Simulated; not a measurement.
# KPt: a two-dimensional strain map

Aim: for KPt, map the energy over biaxial and axial strain.

Computed with an electronic-structure code (DFT PBEsol, scalar-relativistic, plane waves, PAW, unless a step's input says otherwise).

## Step 1: The system as given

Symmetry: P-6m2, No. 187, hexagonal system. The conventional cell has a = 3.001 Å, b = 3.001 Å, c = 5.346 Å, α = 90.00°, β = 90.00°, γ = 120.00°. K (site symmetry -6m2) has 6 K at 3.00 Å and 6 Pt at 3.19 Å as nearest neighbours. Around Pt (site symmetry -6m2) lie 6 Pt at 3.00 Å and 6 K at 3.19 Å.

Structure file:

```
K Pt
1.0
     3.00085    0.00000    0.00000
    -1.50042    2.59881    0.00000
     0.00000    0.00000    5.34558
K Pt
1 1
Cartesian
  0.0000 1.7325 2.6728
  0.0000 0.0000 0.0000
```

The structure comes from the Materials Project (structure only).

## Step 2: Quick check of gap, pressure and forces

input.yaml reads:

```yaml
crystal:
  lattice:
    - [3.0008472788, 0.0, 0.0]
    - [-1.5004236394, 2.5988099763, 0.0]
    - [0.0, 0.0, 5.345578]
  atoms:
    - { symbol: K, position: [0.33333333, 0.66666667, 0.5] }
    - { symbol: Pt, position: [0.0, 0.0, 0.0] }
basis:
  ecutwfc: 420
kpoints:
  mp_grid: { grid: [9, 9, 4] }
hamiltonian:
  xc: pbesol
scf:
  occupations: { method: gaussian, width: 0.1 }
output:
  forces: true
  stress: true
  eigenvalues: true
```

The log of the run, shortened:

```text
Warning: RAYON_NUM_THREADS=1 ignored (pool sized by the plan → 1); use --threads N
[...]
Pseudopotentials: kind: paw
Pseudopotential: K, paw, valence charge 9, recommended cutoff 420 eV (normal), K.paw
Pseudopotential: Pt, paw, valence charge 18, recommended cutoff 420 eV (normal), Pt.paw
Functional definition: PBEsol
[...]
Crystal: 2 atoms, lattice volume = 41.688 Å³
Basis set: ecut = 420 eV, 785 PW (Γ), exchange–correlation on 48×48×72 points (8 copies of the dense FFT grid, shifted against one another)
Bands: 18, of which v1, the nominal top of the filled ones, is band 14 counted from 1 (13 counted from 0)
Symmetry: 12 space group operations
Space group: P-6m2 (ITA 187), of the structure as read, at distance tolerance 3.5e-5 Å
k-points: 36 of 324 (time reversal used)
[...]
SCF iter   1: F=—  HF=-13899.231326 eV  |F-HF|=—  |Δ(HF+E_count)|=         —  Δρ=7.57e-3  dr2=1.57e-2  ethr=1.77e-3  ⟨swp⟩=5.9  Hψ=3401  notcnv=0
[...]
SCF iter   6: F=-13899.226439 eV  HF=-13899.226439 eV  |F-HF|=3.04e-8  |Δ(HF+E_count)|=   2.38e-8  Δρ=8.47e-6  dr2=3.80e-8  ethr=3.70e-10  ⟨swp⟩=5.2  Hψ=2289  notcnv=0
[...]
SCF converged after 6 iterations
Free energy (F): -13899.226439 eV
[...]
E sigma→0 (E₀):  -13899.223367 eV
Entropy (-TS):   -0.006145 eV (-3.072 meV/atom)
Fermi energy:    13.040222 eV
[...]
--- Forces (eV/Å), atoms counted from 1 ---
  atom   1  K      0.00000000     0.00000000     0.00000000
  atom   2  Pt    -0.00000000    -0.00000000     0.00000000
[...]
--- Stress (GPa, compression-positive) ---
       -4.815733       0.000000       0.000000
       -0.000000      -4.815733       0.000000
        0.000000       0.000000      -2.868216
  P = ⅓ Tr σ = -4.1666 GPa (-41.666 kbar)
--- Band table (eV; the first three rows and the last of 36) ---
  k-point 0: bands = ["-84.6289", "-38.7702", "-38.7702", "-38.7298", "-19.0683", "-2.4199", "-1.4752", "-1.4752", "6.5415", "9.6914", "10.6558", "10.6558", "12.0314", "12.0314", "14.6361", "14.9432", "18.7222", "18.7222"]
[...]
```

It took 1.9 s on 1 thread of an Arm CPU, shared host; peak memory 0.3 GiB.

The cell is taken as given, not relaxed at this level.

## Step 3: The undisturbed cell

input.yaml reads:

```yaml
crystal:
  lattice:
    - [3.0008472788, 0.0, 0.0]
    - [-1.5004236394, 2.5988099763, 0.0]
    - [0.0, 0.0, 5.345578]
  atoms:
    - { symbol: K, position: [0.3333333333, 0.6666666667, 0.5] }
    - { symbol: Pt, position: [0.0, 0.0, 0.0] }
basis:
  ecutwfc: 420
kpoints:
  mp_grid: { grid: [18, 18, 10] }
hamiltonian:
  xc: pbesol
scf:
  occupations: { method: gaussian, width: 0.15 }
output:
  forces: true
  stress: true
  eigenvalues: true
```

The log of the run, shortened:

```text
Warning: RAYON_NUM_THREADS=1 ignored (pool sized by the plan → 1); use --threads N
[...]
[... 4 set-up lines as earlier in the session ...]
[...]
Crystal: 2 atoms, lattice volume = 41.688 Å³
Basis set: ecut = 420 eV, 785 PW (Γ), exchange–correlation on 48×48×72 points (8 copies of the dense FFT grid, shifted against one another)
Bands: 18, of which v1, the nominal top of the filled ones, is band 14 counted from 1 (13 counted from 0)
[... 2 set-up lines as earlier in the session ...]
k-points: 222 of 3240 (time reversal used)
[...]
SCF iter   1: F=—  HF=-13899.233456 eV  |F-HF|=—  |Δ(HF+E_count)|=         —  Δρ=7.66e-3  dr2=1.21e-2  ethr=1.77e-3  ⟨swp⟩=5.9  Hψ=20815  notcnv=0
[...]
SCF iter   8: F=-13899.229369 eV  HF=-13899.229369 eV  |F-HF|=2.65e-9  |Δ(HF+E_count)|=   1.52e-8  Δρ=5.03e-6  dr2=8.15e-9  ethr=3.70e-10  ⟨swp⟩=6.0  Hψ=17730  notcnv=0
[...]
SCF converged after 8 iterations
Free energy (F): -13899.229369 eV
[...]
E sigma→0 (E₀):  -13899.224402 eV
Entropy (-TS):   -0.009935 eV (-4.968 meV/atom)
Fermi energy:    12.973662 eV
[...]
--- Forces (eV/Å), atoms counted from 1 ---
  atom   1  K      0.00000000     0.00000000     0.00000000
  atom   2  Pt    -0.00000000    -0.00000000     0.00000000
[...]
--- Stress (GPa, compression-positive) ---
       -4.677801       0.000000       0.000000
        0.000000      -4.677801       0.000000
        0.000000       0.000000      -3.027144
  P = ⅓ Tr σ = -4.1276 GPa (-41.276 kbar)
--- Band table (eV; the first three rows and the last of 222) ---
  k-point 0: bands = ["-84.6150", "-38.7538", "-38.7538", "-38.7188", "-19.0894", "-2.4361", "-1.4979", "-1.4979", "6.5597", "9.6977", "10.6771", "10.6771", "12.0443", "12.0443", "14.6374", "14.9307", "18.7012", "18.7012"]
[...]
```

It took 11 s on 1 thread of an Arm CPU, shared host; peak memory 0.44 GiB.

Reference values: F = -13899.2294 eV; pressure -4.13 GPa; largest force 0.000 eV/Å; gap on the mesh none (metal).

## Step 4: The scan: a two-dimensional strain map

The cell is strained by p along both x and y and by q along z, with fractional coordinates fixed.

## Step 5: p = -0.080, q = -0.080

input.yaml, as its differences from that of step 3:

```diff
@@ -2,5 +2,5 @@
   lattice:
-    - [3.0008472788, 0.0, 0.0]
-    - [-1.5004236394, 2.5988099763, 0.0]
-    - [0.0, 0.0, 5.345578]
+    - [2.7607794965, 0.0, 0.0]
+    - [-1.3803897482, 2.3909051782, 0.0]
+    - [0.0, 0.0, 4.91793176]
   atoms:
```

The log of the run, shortened:

```text
Warning: RAYON_NUM_THREADS=1 ignored (pool sized by the plan → 1); use --threads N
[...]
[... 4 set-up lines as earlier in the session ...]
[...]
Crystal: 2 atoms, lattice volume = 32.462 Å³
Basis set: ecut = 420 eV, 647 PW (Γ), exchange–correlation on 40×40×72 points (8 copies of the dense FFT grid, shifted against one another)
Bands: 18, of which v1, the nominal top of the filled ones, is band 14 counted from 1 (13 counted from 0)
[... 1 set-up line as earlier in the session ...]
Space group: P-6m2 (ITA 187), of the structure as read, at distance tolerance 3.2e-5 Å
k-points: 222 of 3240 (time reversal used)
[...]
SCF iter   1: F=—  HF=-13898.931168 eV  |F-HF|=—  |Δ(HF+E_count)|=         —  Δρ=1.38e-2  dr2=1.51e-1  ethr=1.77e-3  ⟨swp⟩=6.1  Hψ=21339  notcnv=0
[...]
SCF iter   8: F=-13898.892345 eV  HF=-13898.892345 eV  |F-HF|=6.52e-9  |Δ(HF+E_count)|=   6.47e-9  Δρ=4.26e-6  dr2=9.49e-9  ethr=3.70e-10  ⟨swp⟩=5.4  Hψ=14630  notcnv=0
[...]
SCF converged after 8 iterations
Free energy (F): -13898.892345 eV
[...]
E sigma→0 (E₀):  -13898.888792 eV
Entropy (-TS):   -0.007107 eV (-3.553 meV/atom)
Fermi energy:    17.957325 eV
[...]
--- Forces (eV/Å), atoms counted from 1 ---
  atom   1  K      0.00000000    -0.00000000    -0.00000000
  atom   2  Pt    -0.00000000     0.00000000     0.00000000
[...]
--- Stress (GPa, compression-positive) ---
       20.653137      -0.000000      -0.000000
        0.000000      20.653137       0.000000
       -0.000000       0.000000      25.275859
  P = ⅓ Tr σ = 22.1940 GPa (221.940 kbar)
--- Band table (eV; the first three rows and the last of 222) ---
  k-point 0: bands = ["-80.4079", "-34.5546", "-34.4582", "-34.4582", "-14.9552", "1.6933", "3.7121", "3.7121", "9.7075", "13.6188", "14.5881", "14.5881", "16.6530", "16.6530", "20.0938", "20.1094", "23.5168", "23.5168"]
[...]
```

Wall time 8.2 s (1 thread of an Arm CPU, shared host); peak memory 0.41 GiB.

## Step 6: Point p = -0.080, q = 0.000

input.yaml, as its differences from that of step 5:

```diff
@@ -4,3 +4,3 @@
     - [-1.3803897482, 2.3909051782, 0.0]
-    - [0.0, 0.0, 4.91793176]
+    - [0.0, 0.0, 5.345578]
   atoms:
```

The log of the run, shortened:

```text
Warning: RAYON_NUM_THREADS=1 ignored (pool sized by the plan → 1); use --threads N
[...]
[... 4 set-up lines as earlier in the session ...]
[...]
Crystal: 2 atoms, lattice volume = 35.285 Å³
Basis set: ecut = 420 eV, 671 PW (Γ), exchange–correlation on 40×40×72 points (8 copies of the dense FFT grid, shifted against one another)
Bands: 18, of which v1, the nominal top of the filled ones, is band 14 counted from 1 (13 counted from 0)
[... 1 set-up line as earlier in the session ...]
Space group: P-6m2 (ITA 187), of the structure as read, at distance tolerance 3.3e-5 Å
k-points: 222 of 3240 (time reversal used)
[...]
the search or the solves at the SCF's close seem to have found levels that the self-consistency loop had missed (the run counts 1). By its estimate they hold under 1e-12 electrons; where the run keeps them, the occupations were computed again with them
[...]
SCF converged after 7 iterations
Free energy (F): -13899.111839 eV
[...]
E sigma→0 (E₀):  -13899.107615 eV
Entropy (-TS):   -0.008448 eV (-4.224 meV/atom)
Fermi energy:    16.517593 eV
[...]
--- Forces (eV/Å), atoms counted from 1 ---
  atom   1  K      0.00000000    -0.00000000     0.00000000
  atom   2  Pt    -0.00000000     0.00000000     0.00000000
[...]
--- Stress (GPa, compression-positive) ---
       14.811851      -0.000000       0.000000
       -0.000000      14.811851      -0.000000
        0.000000      -0.000000       1.477271
  P = ⅓ Tr σ = 10.3670 GPa (103.670 kbar)
--- Band table (eV; the first three rows and the last of 222) ---
  k-point 0: bands = ["-81.8305", "-35.9222", "-35.8716", "-35.8716", "-16.9818", "-0.1815", "1.6553", "1.6553", "8.4132", "12.1362", "13.2613", "13.2613", "15.4179", "15.4179", "17.3926", "17.9415", "21.5865", "21.5865"]
[...]
```

It took 11 s on 1 thread of an Arm CPU, shared host; peak memory 0.42 GiB.

## Step 7: At p = -0.080, q = 0.080

input.yaml, as its differences from that of step 6:

```diff
@@ -4,3 +4,3 @@
     - [-1.3803897482, 2.3909051782, 0.0]
-    - [0.0, 0.0, 5.345578]
+    - [0.0, 0.0, 5.77322424]
   atoms:
```

The log of the run, shortened:

```text
Warning: RAYON_NUM_THREADS=1 ignored (pool sized by the plan → 1); use --threads N
[...]
[... 4 set-up lines as earlier in the session ...]
[...]
Crystal: 2 atoms, lattice volume = 38.108 Å³
Basis set: ecut = 420 eV, 757 PW (Γ), exchange–correlation on 40×40×80 points (8 copies of the dense FFT grid, shifted against one another)
Bands: 18, of which v1, the nominal top of the filled ones, is band 14 counted from 1 (13 counted from 0)
[... 1 set-up line as earlier in the session ...]
Space group: P-6m2 (ITA 187), of the structure as read, at distance tolerance 3.4e-5 Å
k-points: 222 of 3240 (time reversal used)
[...]
SCF iter   1: F=—  HF=-13899.019367 eV  |F-HF|=—  |Δ(HF+E_count)|=         —  Δρ=1.13e-2  dr2=5.76e-2  ethr=1.77e-3  ⟨swp⟩=5.8  Hψ=20508  notcnv=0
[...]
SCF iter   8: F=-13899.005193 eV  HF=-13899.005193 eV  |F-HF|=6.58e-8  |Δ(HF+E_count)|=   2.07e-7  Δρ=6.94e-6  dr2=7.15e-8  ethr=3.70e-10  ⟨swp⟩=4.6  Hψ=15274  notcnv=0
[...]
SCF converged after 8 iterations
Free energy (F): -13899.005193 eV
[...]
E sigma→0 (E₀):  -13899.000188 eV
Entropy (-TS):   -0.010009 eV (-5.005 meV/atom)
Fermi energy:    15.228934 eV
[...]
--- Forces (eV/Å), atoms counted from 1 ---
  atom   1  K     -0.00000000    -0.00000000    -0.00000000
  atom   2  Pt    -0.00000000    -0.00000000     0.00000000
[...]
--- Stress (GPa, compression-positive) ---
       11.578507       0.000000      -0.000000
        0.000000      11.578507       0.000000
       -0.000000       0.000000     -12.252760
  P = ⅓ Tr σ = 3.6348 GPa (36.348 kbar)
--- Band table (eV; the first three rows and the last of 222) ---
  k-point 0: bands = ["-83.0640", "-37.1107", "-37.1107", "-37.0994", "-18.7594", "-1.8555", "-0.1350", "-0.1350", "7.3081", "10.9065", "12.0731", "12.0731", "14.3168", "14.3168", "15.2778", "16.0529", "19.8706", "19.8706"]
[...]
```

Wall time 9.1 s (1 thread of an Arm CPU, shared host); peak memory 0.42 GiB.

## Step 8: Point p = 0.000, q = -0.080

input.yaml, as its differences from that of step 7:

```diff
@@ -2,5 +2,5 @@
   lattice:
-    - [2.7607794965, 0.0, 0.0]
-    - [-1.3803897482, 2.3909051782, 0.0]
-    - [0.0, 0.0, 5.77322424]
+    - [3.0008472788, 0.0, 0.0]
+    - [-1.5004236394, 2.5988099763, 0.0]
+    - [0.0, 0.0, 4.91793176]
   atoms:
```

The log of the run, shortened:

```text
Warning: RAYON_NUM_THREADS=1 ignored (pool sized by the plan → 1); use --threads N
[...]
[... 4 set-up lines as earlier in the session ...]
[...]
Crystal: 2 atoms, lattice volume = 38.353 Å³
Basis set: ecut = 420 eV, 713 PW (Γ), exchange–correlation on 48×48×72 points (8 copies of the dense FFT grid, shifted against one another)
Bands: 18, of which v1, the nominal top of the filled ones, is band 14 counted from 1 (13 counted from 0)
[... 2 set-up lines as earlier in the session ...]
k-points: 222 of 3240 (time reversal used)
[...]
SCF iter   1: F=—  HF=-13899.153242 eV  |F-HF|=—  |Δ(HF+E_count)|=         —  Δρ=7.38e-3  dr2=2.36e-2  ethr=1.77e-3  ⟨swp⟩=5.9  Hψ=20820  notcnv=0
[...]
SCF iter   8: F=-13899.144852 eV  HF=-13899.144852 eV  |F-HF|=3.91e-9  |Δ(HF+E_count)|=   4.47e-8  Δρ=3.96e-6  dr2=5.23e-9  ethr=3.70e-10  ⟨swp⟩=5.5  Hψ=15715  notcnv=0
[...]
SCF converged after 8 iterations
Free energy (F): -13899.144852 eV
[...]
E sigma→0 (E₀):  -13899.140625 eV
Entropy (-TS):   -0.008453 eV (-4.226 meV/atom)
Fermi energy:    14.119330 eV
[...]
--- Forces (eV/Å), atoms counted from 1 ---
  atom   1  K      0.00000000     0.00000000     0.00000000
  atom   2  Pt     0.00000000     0.00000000     0.00000000
[...]
--- Stress (GPa, compression-positive) ---
       -2.121145       0.000000       0.000000
        0.000000      -2.121145       0.000000
        0.000000       0.000000      12.415787
  P = ⅓ Tr σ = 2.7245 GPa (27.245 kbar)
--- Band table (eV; the first three rows and the last of 222) ---
  k-point 0: bands = ["-83.4495", "-37.6016", "-37.6016", "-37.5850", "-17.3066", "-0.7776", "0.3012", "0.3012", "7.6184", "10.8466", "11.7452", "11.7452", "13.0500", "13.0500", "16.9735", "16.9842", "20.3422", "20.3422"]
[...]
```

It took 10 s on 1 thread of an Arm CPU, shared host; peak memory 0.43 GiB.

## Step 9: Point p = 0.000, q = 0.080

input.yaml, as its differences from that of step 8:

```diff
@@ -4,3 +4,3 @@
     - [-1.5004236394, 2.5988099763, 0.0]
-    - [0.0, 0.0, 4.91793176]
+    - [0.0, 0.0, 5.77322424]
   atoms:
```

The log of the run, shortened:

```text
[...]
SCF converged after 8 iterations
Free energy (F): -13899.060929 eV
[...]
E sigma→0 (E₀):  -13899.055079 eV
Entropy (-TS):   -0.011701 eV (-5.850 meV/atom)
Fermi energy:    11.970322 eV
[...]
--- Forces (eV/Å), atoms counted from 1 ---
  atom   1  K      0.00000000    -0.00000000     0.00000000
  atom   2  Pt    -0.00000000    -0.00000000     0.00000000
[...]
--- Stress (GPa, compression-positive) ---
       -5.356634      -0.000000       0.000000
       -0.000000      -5.356634       0.000000
        0.000000       0.000000     -12.257758
  P = ⅓ Tr σ = -7.6570 GPa (-76.570 kbar)
--- Band table (eV; the first three rows and the last of 222) ---
  k-point 0: bands = ["-85.6013", "-39.7383", "-39.7383", "-39.6718", "-20.6848", "-3.9392", "-3.1021", "-3.1021", "5.6913", "8.7251", "9.7479", "9.7479", "11.1738", "11.1738", "12.8070", "13.1307", "17.1957", "17.1957"]
[...]
```

It took 12 s on 1 thread of an Arm CPU, shared host; peak memory 0.45 GiB.

## Step 10: At p = 0.080, q = -0.080

input.yaml, as its differences from that of step 9:

```diff
@@ -2,5 +2,5 @@
   lattice:
-    - [3.0008472788, 0.0, 0.0]
-    - [-1.5004236394, 2.5988099763, 0.0]
-    - [0.0, 0.0, 5.77322424]
+    - [3.2409150611, 0.0, 0.0]
+    - [-1.6204575305, 2.8067147744, 0.0]
+    - [0.0, 0.0, 4.91793176]
   atoms:
```

The log of the run, shortened:

```text
[...]
SCF converged after 7 iterations
Free energy (F): -13898.908809 eV
[...]
E sigma→0 (E₀):  -13898.905071 eV
Entropy (-TS):   -0.007477 eV (-3.738 meV/atom)
Fermi energy:    11.150577 eV
[...]
--- Forces (eV/Å), atoms counted from 1 ---
  atom   1  K     -0.00000000     0.00000000     0.00000000
  atom   2  Pt     0.00000000    -0.00000000     0.00000000
[...]
--- Stress (GPa, compression-positive) ---
       -8.168810       0.000000       0.000000
        0.000000      -8.168810       0.000000
        0.000000       0.000000       4.929707
  P = ⅓ Tr σ = -3.8026 GPa (-38.026 kbar)
--- Band table (eV; the first three rows and the last of 222) ---
  k-point 0: bands = ["-85.8356", "-40.0403", "-40.0403", "-39.9716", "-19.3189", "-2.8330", "-2.2779", "-2.2779", "5.9096", "8.6403", "9.4376", "9.4376", "10.2906", "10.2906", "14.5687", "14.6826", "17.7841", "17.7841"]
[...]
```

Wall time 12 s (1 thread of an Arm CPU, shared host); peak memory 0.45 GiB.

## Step 11: p = 0.080, q = 0.000

input.yaml, as its differences from that of step 10:

```diff
@@ -4,3 +4,3 @@
     - [-1.6204575305, 2.8067147744, 0.0]
-    - [0.0, 0.0, 4.91793176]
+    - [0.0, 0.0, 5.345578]
   atoms:
```

The log of the run, shortened:

```text
[...]
SCF converged after 8 iterations
Free energy (F): -13898.896485 eV
[...]
E sigma→0 (E₀):  -13898.891600 eV
Entropy (-TS):   -0.009769 eV (-4.885 meV/atom)
Fermi energy:    10.208060 eV
[...]
--- Forces (eV/Å), atoms counted from 1 ---
  atom   1  K      0.00000000    -0.00000000     0.00000000
  atom   2  Pt     0.00000000     0.00000000     0.00000000
[...]
--- Stress (GPa, compression-positive) ---
       -9.322914       0.000000       0.000000
       -0.000000      -9.322914       0.000000
        0.000000       0.000000      -5.197207
  P = ⅓ Tr σ = -7.9477 GPa (-79.477 kbar)
--- Band table (eV; the first three rows and the last of 222) ---
  k-point 0: bands = ["-86.8117", "-41.0012", "-41.0012", "-40.9333", "-20.8860", "-4.3024", "-3.8511", "-3.8511", "5.0276", "7.7246", "8.5544", "8.5544", "9.4452", "9.4452", "12.5023", "12.7725", "16.4022", "16.4022"]
[...]
```

Run time: 12 s. Hardware: 1 thread of an Arm CPU, shared host; peak memory 0.46 GiB.

## Step 12: p = 0.080, q = 0.080

input.yaml, as its differences from that of step 11:

```diff
@@ -4,3 +4,3 @@
     - [-1.6204575305, 2.8067147744, 0.0]
-    - [0.0, 0.0, 5.345578]
+    - [0.0, 0.0, 5.77322424]
   atoms:
```

The log of the run, shortened:

```text
[...]
SCF converged after 7 iterations
Free energy (F): -13898.689099 eV
[...]
E sigma→0 (E₀):  -13898.682721 eV
Entropy (-TS):   -0.012755 eV (-6.377 meV/atom)
Fermi energy:    9.389504 eV
[...]
--- Forces (eV/Å), atoms counted from 1 ---
  atom   1  K      0.00000000     0.00000000     0.00000000
  atom   2  Pt     0.00000000     0.00000000     0.00000000
[...]
--- Stress (GPa, compression-positive) ---
       -9.293154      -0.000000       0.000000
       -0.000000      -9.293154       0.000000
        0.000000       0.000000     -11.336612
  P = ⅓ Tr σ = -9.9743 GPa (-99.743 kbar)
--- Band table (eV; the first three rows and the last of 222) ---
  k-point 0: bands = ["-87.6329", "-41.8169", "-41.8169", "-41.7361", "-22.2923", "-5.6357", "-5.2610", "-5.2610", "4.3162", "6.9362", "7.7940", "7.7940", "8.7231", "8.7231", "10.8860", "11.0909", "15.1162", "15.1162"]
[...]
```

Wall time 12 s (1 thread of an Arm CPU, shared host); peak memory 0.47 GiB.

## Step 13: At p = -0.080, q = -0.040

input.yaml, as its differences from that of step 12:

```diff
@@ -2,5 +2,5 @@
   lattice:
-    - [3.2409150611, 0.0, 0.0]
-    - [-1.6204575305, 2.8067147744, 0.0]
-    - [0.0, 0.0, 5.77322424]
+    - [2.7607794965, 0.0, 0.0]
+    - [-1.3803897482, 2.3909051782, 0.0]
+    - [0.0, 0.0, 5.13175488]
   atoms:
```

The log of the run, shortened:

```text
Warning: RAYON_NUM_THREADS=1 ignored (pool sized by the plan → 1); use --threads N
[...]
[... 4 set-up lines as earlier in the session ...]
[...]
Crystal: 2 atoms, lattice volume = 33.873 Å³
Basis set: ecut = 420 eV, 659 PW (Γ), exchange–correlation on 40×40×72 points (8 copies of the dense FFT grid, shifted against one another)
Bands: 18, of which v1, the nominal top of the filled ones, is band 14 counted from 1 (13 counted from 0)
[... 2 set-up lines as earlier in the session ...]
k-points: 222 of 3240 (time reversal used)
[...]
SCF iter   1: F=—  HF=-13899.080564 eV  |F-HF|=—  |Δ(HF+E_count)|=         —  Δρ=1.19e-2  dr2=1.01e-1  ethr=1.77e-3  ⟨swp⟩=6.1  Hψ=21203  notcnv=0
[...]
SCF iter   7: F=-13899.054493 eV  HF=-13899.054493 eV  |F-HF|=6.97e-8  |Δ(HF+E_count)|=   1.34e-7  Δρ=9.07e-6  dr2=8.11e-8  ethr=3.70e-10  ⟨swp⟩=5.9  Hψ=18256  notcnv=0
[...]
SCF converged after 7 iterations
Free energy (F): -13899.054493 eV
[...]
E sigma→0 (E₀):  -13899.050615 eV
Entropy (-TS):   -0.007757 eV (-3.878 meV/atom)
Fermi energy:    17.198019 eV
[...]
--- Forces (eV/Å), atoms counted from 1 ---
  atom   1  K     -0.00000000    -0.00000000    -0.00000000
  atom   2  Pt     0.00000000     0.00000000     0.00000000
[...]
--- Stress (GPa, compression-positive) ---
       17.223485       0.000000      -0.000000
        0.000000      17.223485       0.000000
       -0.000000       0.000000      12.051986
  P = ⅓ Tr σ = 15.4997 GPa (154.997 kbar)
--- Band table (eV; the first three rows and the last of 222) ---
  k-point 0: bands = ["-81.1548", "-35.2699", "-35.2002", "-35.2002", "-15.9928", "0.7351", "2.6574", "2.6574", "9.0248", "12.8390", "13.8940", "13.8940", "16.0106", "16.0106", "18.6653", "18.9869", "22.5324", "22.5324"]
[...]
```

It took 8.3 s on 1 thread of an Arm CPU, shared host; peak memory 0.41 GiB.

## Step 14: All points together

Energy above the undisturbed cell in meV/atom; points alike by symmetry are filled in, and a dash was not computed:

```csv
p \ q,-0.080,-0.040,0.000,0.040,0.080
-0.080,168.5,87.4,58.8,–,112.1
-0.040,–,–,–,–,–
0.000,42.3,–,0.0,–,84.2
0.040,–,–,–,–,–
0.080,160.3,–,166.4,–,270.1
```

Pressure in GPa:

```csv
p \ q,-0.080,-0.040,0.000,0.040,0.080
-0.080,22.2,15.5,10.4,–,3.6
-0.040,–,–,–,–,–
0.000,2.7,–,-4.1,–,-7.7
0.040,–,–,–,–,–
0.080,-3.8,–,-7.9,–,-10.0
```

## Step 15: What came out

| quantity | value |
| --- | --- |
| highest point | 270.1 meV/atom at (p, q) = (0.080, 0.080) |
| lowest point away from the origin | 42.3 meV/atom at (0.000, -0.080) |

The undisturbed cell is the lowest computed point. At |p| = |q| = 0.080, points where p and q have the same sign cost 219.3 meV/atom on average, those of opposite sign 136.2: stretching in the plane is cheaper with a contraction along z. Spin-orbit coupling is left out for Pt.
